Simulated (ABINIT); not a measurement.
# FeB2 (P6/mmm) in ABINIT: single point with PBE

Aim: the single point of FeB2 with PBE.

Everything below comes from runs of ABINIT 10.8.3 (patched build). Logs are shortened: lines on timing, memory, paths and dates and some standing lists are left out, and cuts for length are marked. The log counts tension as positive stress, the text compression.

## Step 1: The structure

It takes space group P6/mmm (No. 191, hexagonal). Conventional cell: a = 3.045 Å, b = 3.045 Å, c = 3.035 Å, α = 90.00°, β = 90.00°, γ = 120.00°. Around Fe (site symmetry 6/mmm) lie 12 B at 2.32 Å. B (site symmetry -6m2) is surrounded by 3 B at 1.76 Å.

## Step 2: Single point, PBE, collinear spin, ferromagnetic start

File run.abi:

```
pp_dirpath "./"
pseudos "Fe.GGA_PBE-JTH.xml, B.GGA_PBE-JTH.xml"

acell 3*1.0 Angstrom
rprim
     3.0450000000     0.0000000000     0.0000000000
    -1.5225000000     2.6370473545     0.0000000000
     0.0000000000     0.0000000000     3.0350000000
ntypat 2
znucl 26 5
natom 3
typat 1 2 2
xred
     0.0000000000     0.0000000000     0.0000000000
     0.6666666667     0.3333333333     0.5000000000
     0.3333333333     0.6666666667     0.5000000000

ecut 26.0
pawecutdg 48.0
pawxcdev 0

kptopt 1
ngkpt 10 10 9
nshiftk 1
shiftk 0.0 0.0 0.0

ixc 11

nband 16
occopt 3
tsmear 0.00183747

nsppol 2
spinat
     0.0000000000     0.0000000000     3.0000000000
     0.0000000000     0.0000000000     0.0000000000
     0.0000000000     0.0000000000     0.0000000000

nstep 100
tolvrs 1.0e-9

iomode 3
prtwf 0
prteig 0
prtebands 0
enunit 1
prtden 1
prtvha 1
prtvclmb 1
prtpot 1
```

Potentials or basis: JTH PAW PBE v2.0.

On the command line:

```sh
abinit run.abi > log 2>&1
```

run.abo:

```text
.Version 10.8.3 of ABINIT
 Symmetries : space group P6/m m m (#191); Bravais hP (primitive hexag.)
================================================================================
 Values of the parameters that define the memory need of the present run
     intxc =       0    ionmov =       0      iscf =      17    lmnmax =      18
     lnmax =       6     mgfft =      30  mpssoang =       3    mqgrid =    3001
     natom =       3  nloc_mem =       2    nspden =       2   nspinor =       1
    nsppol =       2      nsym =      24    n1xccc =       1    ntypat =       2
    occopt =       3   xclevel =       2
       mpw =        1059          nfft =       27000          nkpt =          70
 PAW method is used; the additional fine FFT grid is defined by:
   mgfftf=        36    nfftf =     46656
================================================================================
================================================================================

--------------------------------------------------------------------------------
------------- Echo of variables that govern the present computation ------------
--------------------------------------------------------------------------------
 -outvars: echo values of preprocessed input variables --------
            acell      1.8897261259E+00  1.8897261259E+00  1.8897261259E+00 Bohr
              amu      5.58470000E+01  1.08110000E+01
             ecut      2.60000000E+01 Hartree
           enunit           1
                       outvar_i_n : Printing only first  50 k-points.
              ixc          11
                       outvar_i_n : Printing only first  50 k-points.
         kptrlatt       10    0    0      0   10    0      0    0    9
          kptrlen      5.16178691E+01
            natom           3
            nband          16
            ngfft          30      30      30
          ngfftdg          36      36      36
             nkpt          70
           nspden           2
           nsppol           2
            nstep         100
             nsym          24
           ntypat           2
                       prtocc : prtvol=0, do not print more k-points.
                       1.000000  1.000000  1.000000  1.000000  1.000000  1.000000
                       1.000000  1.000000  1.000000  1.000000  1.000000  0.000000
                       0.000000  0.000000  0.000000  0.000000
                       1.000000  1.000000  1.000000  1.000000  1.000000  1.000000
                       1.000000  1.000000  1.000000  1.000000  1.000000  0.000000
                       0.000000  0.000000  0.000000  0.000000
                       1.000000  1.000000  1.000000  1.000000  1.000000  1.000000
                       1.000000  1.000000  1.000000  1.000000  1.000000  0.000000
                       0.000000  0.000000  0.000000  0.000000
                       1.000000  1.000000  1.000000  1.000000  1.000000  1.000000
                       1.000000  1.000000  1.000000  1.000000  1.000000  0.000000
                       0.000000  0.000000  0.000000  0.000000
                       1.000000  1.000000  1.000000  1.000000  1.000000  1.000000
                       1.000000  1.000000  1.000000  1.000000  1.000000  0.000000
                       0.000000  0.000000  0.000000  0.000000
                       1.000000  1.000000  1.000000  1.000000  1.000000  1.000000
                       1.000000  1.000000  1.000000  1.000000  1.000000  0.000000
[... 118 lines left out ...]
                       1.000000  1.000000  1.000000  1.000000  1.000000  1.000000
                       1.000000  1.000000  1.000000  1.000000  1.000000  0.000000
                       0.000000  0.000000  0.000000  0.000000
                       1.000000  1.000000  1.000000  1.000000  1.000000  1.000000
                       1.000000  1.000000  1.000000  1.000000  1.000000  0.000000
                       0.000000  0.000000  0.000000  0.000000
                       1.000000  1.000000  1.000000  1.000000  1.000000  1.000000
                       1.000000  1.000000  1.000000  1.000000  1.000000  0.000000
                       0.000000  0.000000  0.000000  0.000000
                       1.000000  1.000000  1.000000  1.000000  1.000000  1.000000
                       1.000000  1.000000  1.000000  1.000000  1.000000  0.000000
                       0.000000  0.000000  0.000000  0.000000
                       1.000000  1.000000  1.000000  1.000000  1.000000  1.000000
                       1.000000  1.000000  1.000000  1.000000  1.000000  0.000000
                       0.000000  0.000000  0.000000  0.000000
                       prtocc : prtvol=0, do not print more k-points.
           occopt           3
        pawecutdg      4.80000000E+01 Hartree
         pawxcdev           0
        prtebands           0
           prteig           0
           prtpot           1
         prtvclmb           1
           prtvha           1
            prtwf           0
            rprim      3.0450000000E+00  0.0000000000E+00  0.0000000000E+00
                      -1.5225000000E+00  2.6370473545E+00  0.0000000000E+00
                       0.0000000000E+00  0.0000000000E+00  3.0350000000E+00
          spgroup         191
           spinat      0.0000000000E+00  0.0000000000E+00  3.0000000000E+00
                       0.0000000000E+00  0.0000000000E+00  0.0000000000E+00
                       0.0000000000E+00  0.0000000000E+00  0.0000000000E+00
           tolvrs      1.00000000E-09
           tsmear      1.83747000E-03 Hartree
            typat      1  2  2
           useylm           1
                       outvars : Printing only first  50 k-points.
           xangst      0.0000000000E+00  0.0000000000E+00  0.0000000000E+00
                       1.5225000000E+00  8.7901578483E-01  1.5175000000E+00
                      -2.7369139962E-18  1.7580315697E+00  1.5175000000E+00
            xcart      0.0000000000E+00  0.0000000000E+00  0.0000000000E+00
                       2.8771080267E+00  1.6610990937E+00  2.8676593961E+00
                      -5.1720178829E-18  3.3221981874E+00  2.8676593961E+00
             xred      0.0000000000E+00  0.0000000000E+00  0.0000000000E+00
[... 117 lines left out ...]
- [ -2.8771080,   4.9832973,   0.0000000, ]
- [  0.0000000,   0.0000000,   5.7353188, ]
lattice_lengths: [   5.75422,    5.75422,    5.73532, ]
lattice_angles: [ 90.000,  90.000, 120.000, ] # degrees, (23, 13, 12)
lattice_volume:   1.6446009E+02
convergence: {deltae:  5.400E-13, res2:  5.077E-11, residm:  1.364E-05, diffor: null, }
etotal    :  -1.30166491E+02
entropy   :   0.00000000E+00
fermie    :   3.53360980E-01
cartesian_stress_tensor: # hartree/bohr^3
- [  4.61709897E-04,   0.00000000E+00,   0.00000000E+00, ]
- [  0.00000000E+00,   4.61709897E-04,   0.00000000E+00, ]
- [  0.00000000E+00,   0.00000000E+00,   2.83678998E-04, ]
pressure_GPa:  -1.1838E+01
xred      :
- [  0.0000E+00,   0.0000E+00,   0.0000E+00, Fe]
- [  6.6667E-01,   3.3333E-01,   5.0000E-01,  B]
- [  3.3333E-01,   6.6667E-01,   5.0000E-01,  B]
cartesian_forces: # hartree/bohr
- [ -0.00000000E+00,  -0.00000000E+00,  -0.00000000E+00, ]
- [ -0.00000000E+00,  -0.00000000E+00,  -0.00000000E+00, ]
- [ -0.00000000E+00,  -0.00000000E+00,  -0.00000000E+00, ]
force_length_stats: {min:   0.00000000E+00, max:   0.00000000E+00, mean:   0.00000000E+00, }
...

 Integrated electronic and magnetization densities in atomic spheres:
 ------------------------------------------------------------------------------------------------------------
 Radius=ratsph(iatom), smearing ratsm=  0.0000. Diff(up-dn)=approximate z local magnetic moment.
    Atom    Radius    up_density   dn_density  Total(up+dn)  Diff(up-dn)
    1 Fe   2.11532     8.294992     6.105433     14.400425     2.189559
    2  B   1.70617     0.965744     0.898667      1.864411     0.067077
    3  B   1.70617     0.965744     0.898667      1.864411     0.067077
 ------------------------------------------------------------------------------------------------------------
  Sum:                10.226479     7.902766     18.129246     2.323713
 Total magnetization (from the atomic spheres):                2.323713
 Total magnetization (exact up - dn):                          2.335164

================================================================================

 ----iterations are completed or convergence reached----

 Mean square residual over all n,k,spin=   33.862E-09; max=  13.639E-06
 reduced coordinates (array xred) for    3 atoms
       0.000000000000      0.000000000000      0.000000000000
       0.666666666667      0.333333333333      0.500000000000
       0.333333333333      0.666666666667      0.500000000000
 rms dE/dt=  0.0000E+00; max dE/dt=  0.0000E+00; dE/dt below (all hartree)
    1       0.000000000000      0.000000000000      0.000000000000
    2       0.000000000000      0.000000000000      0.000000000000
    3       0.000000000000      0.000000000000      0.000000000000

 cartesian coordinates (angstrom) at end:
    1      0.00000000000000     0.00000000000000     0.00000000000000
    2      1.52250000000000     0.87901578483333     1.51750000000000
    3     -0.00000000000000     1.75803156966667     1.51750000000000

 cartesian forces (hartree/bohr) at end:
    1     -0.00000000000000    -0.00000000000000    -0.00000000000000
    2     -0.00000000000000    -0.00000000000000    -0.00000000000000
    3     -0.00000000000000    -0.00000000000000    -0.00000000000000
 frms,max,avg= 0.0000000E+00 0.0000000E+00   0.000E+00  0.000E+00  0.000E+00 h/b

 cartesian forces (eV/Angstrom) at end:
    1     -0.00000000000000    -0.00000000000000    -0.00000000000000
    2     -0.00000000000000    -0.00000000000000    -0.00000000000000
    3     -0.00000000000000    -0.00000000000000    -0.00000000000000
 frms,max,avg= 0.0000000E+00 0.0000000E+00   0.000E+00  0.000E+00  0.000E+00 e/A
 length scales=  1.889726125908  1.889726125908  1.889726125908 bohr
              =  1.000000000000  1.000000000000  1.000000000000 angstroms
 Fermi (or HOMO) energy (eV) =   9.61544   Average Vxc (eV)= -12.53811
 Eigenvalues (   eV  ) for nkpt=  70  k points, SPIN UP:
 kpt#   1, nband= 16, wtk=  0.00111, kpt=  0.0000  0.0000  0.0000 (reduced coord)
 -79.27651  -45.48906  -45.23568  -45.23568   -4.93283    5.17127    5.21365    5.21365
   7.24510    7.24510    7.30446   10.53684   10.53684   14.23321   14.23321   16.34770
 prteigrs : prtvol=0 or 1, do not print more k-points.

 Eigenvalues (   eV  ) for nkpt=  70  k points, SPIN DOWN:
 kpt#   1, nband= 16, wtk=  0.00111, kpt=  0.0000  0.0000  0.0000 (reduced coord)
 -76.73589  -42.95336  -42.79080  -42.79080   -4.77175    6.36962    6.36962    7.12711
   7.30566    9.15488    9.15488   11.85994   11.85994   14.45211   14.45211   16.23311
 prteigrs : prtvol=0 or 1, do not print more k-points.

--- !EnergyTerms
iteration_state     : {dtset: 1, }
comment             : Components of total free energy in Hartree
kinetic             :  1.57437123667708E+01
hartree             :  3.14149845742250E+01
xc                  : -5.69427424271868E+00
Ewald energy        : -8.45152341377536E+01
psp_core            :  5.27998812341090E+00
local_psp           : -8.15272087032210E+01
PAW spherical_terms : -1.08678005946695E+01
internal            : -1.30165832613956E+02
'-kT*entropy'       : -6.58407120356937E-04
total_energy        : -1.30166491021076E+02
total_energy_eV     : -3.54201066345853E+03
...

--- !EnergyTermsDC
iteration_state     : {dtset: 1, }
comment             : '"Double-counting" decomposition of free energy'
band_energy         : -1.30431106164576E+01
Ewald energy        : -8.45152341377536E+01
psp_core            :  5.27998812341090E+00
xc_dc               : -2.98089553092850E+01
PAW spherical_terms : -8.07852035586180E+00
internal            : -1.30165832295947E+02
'-kT*entropy'       : -6.58407120356937E-04
total_energy_dc     : -1.30166490703067E+02
total_energy_dc_eV  : -3.54201065480506E+03
...

--- !EnergyTermsWithPAWCore
iteration_state     : {dtset: 1, }
comment             : 'Components of total free energy, including PAW core contributions'
Total energy        : -1.32248502468185E+03
Total energy DC     : -1.32248502436384E+03
Total energy (eV)   : -3.59866508111436E+04
Total energy DC (eV): -3.59866508024901E+04
...

 Cartesian components of stress tensor (hartree/bohr^3)
  sigma(1 1)=  4.61709897E-04  sigma(3 2)=  0.00000000E+00
  sigma(2 2)=  4.61709897E-04  sigma(3 1)=  0.00000000E+00
  sigma(3 3)=  2.83678998E-04  sigma(2 1)=  0.00000000E+00

-Cartesian components of stress tensor (GPa)         [Pressure= -1.1838E+01 GPa]
- sigma(1 1)=  1.35839741E+01  sigma(3 2)=  0.00000000E+00
- sigma(2 2)=  1.35839742E+01  sigma(3 1)=  0.00000000E+00
- sigma(3 3)=  8.34612426E+00  sigma(2 1)=  0.00000000E+00

== END DATASET(S) ==============================================================
================================================================================

 -outvars: echo values of variables after computation  --------
            acell      1.8897261259E+00  1.8897261259E+00  1.8897261259E+00 Bohr
           etotal     -1.3016649070E+02
            fcart     -0.0000000000E+00 -0.0000000000E+00 -0.0000000000E+00
                      -0.0000000000E+00 -0.0000000000E+00 -0.0000000000E+00
                      -0.0000000000E+00 -0.0000000000E+00 -0.0000000000E+00
            rprim      3.0450000000E+00  0.0000000000E+00  0.0000000000E+00
                      -1.5225000000E+00  2.6370473545E+00  0.0000000000E+00
                       0.0000000000E+00  0.0000000000E+00  3.0350000000E+00
           strten      4.6170989657E-04  4.6170989716E-04  2.8367899774E-04
                       0.0000000000E+00  0.0000000000E+00  0.0000000000E+00
           xangst      0.0000000000E+00  0.0000000000E+00  0.0000000000E+00
                       1.5225000000E+00  8.7901578483E-01  1.5175000000E+00
                      -2.7369139962E-18  1.7580315697E+00  1.5175000000E+00
             xred      0.0000000000E+00  0.0000000000E+00  0.0000000000E+00
                       6.6666666667E-01  3.3333333333E-01  5.0000000000E-01
                       3.3333333333E-01  6.6666666667E-01  5.0000000000E-01
 Calculation completed.
```

It took 3.1 min on 1 thread of Arm Neoverse V1, shared host; peak memory 0.19 GiB.

What came out:

- Free energy: -3542.0107 eV
- Pressure: -11.8 GPa
- Band gap on the k mesh: none (metal or under the smearing width)
- Net moment: 2.34 μB per cell
- Site moments: Fe +2.19; B +0.07 μB

Levels at points of the mesh, in eV from the Fermi level:
Spin up:
```tsv
k point	band 10	band 11	band 12	band 13	band 14	band 15
(0.00, 0.00, 0.00)	-2.37	-2.31	0.92	0.92	4.62	4.62
(0.50, 0.00, 0.00)	-2.57	-2.09	-1.75	3.69	4.13	5.48
```
Spin down:
| k point | band 6 | band 7 | band 8 | band 9 | band 10 | band 11 | band 12 | band 13 | band 14 | band 15 |
| --- | --- | --- | --- | --- | --- | --- | --- | --- | --- | --- |
| (0.00, 0.00, 0.00) | -3.25 | -3.25 | -2.49 | -2.31 | -0.46 | -0.46 | 2.24 | 2.24 | 4.84 | 4.84 |
| (0.50, 0.00, 0.00) | -10.02 | -3.84 | -3.24 | -2.79 | -0.71 | 0.17 | 0.65 | 3.66 | 4.98 | 6.30 |

Caveat: a cell with one magnetic atom can't hold antiferromagnetic order, which such compounds often take; the atomic spheres overlap.
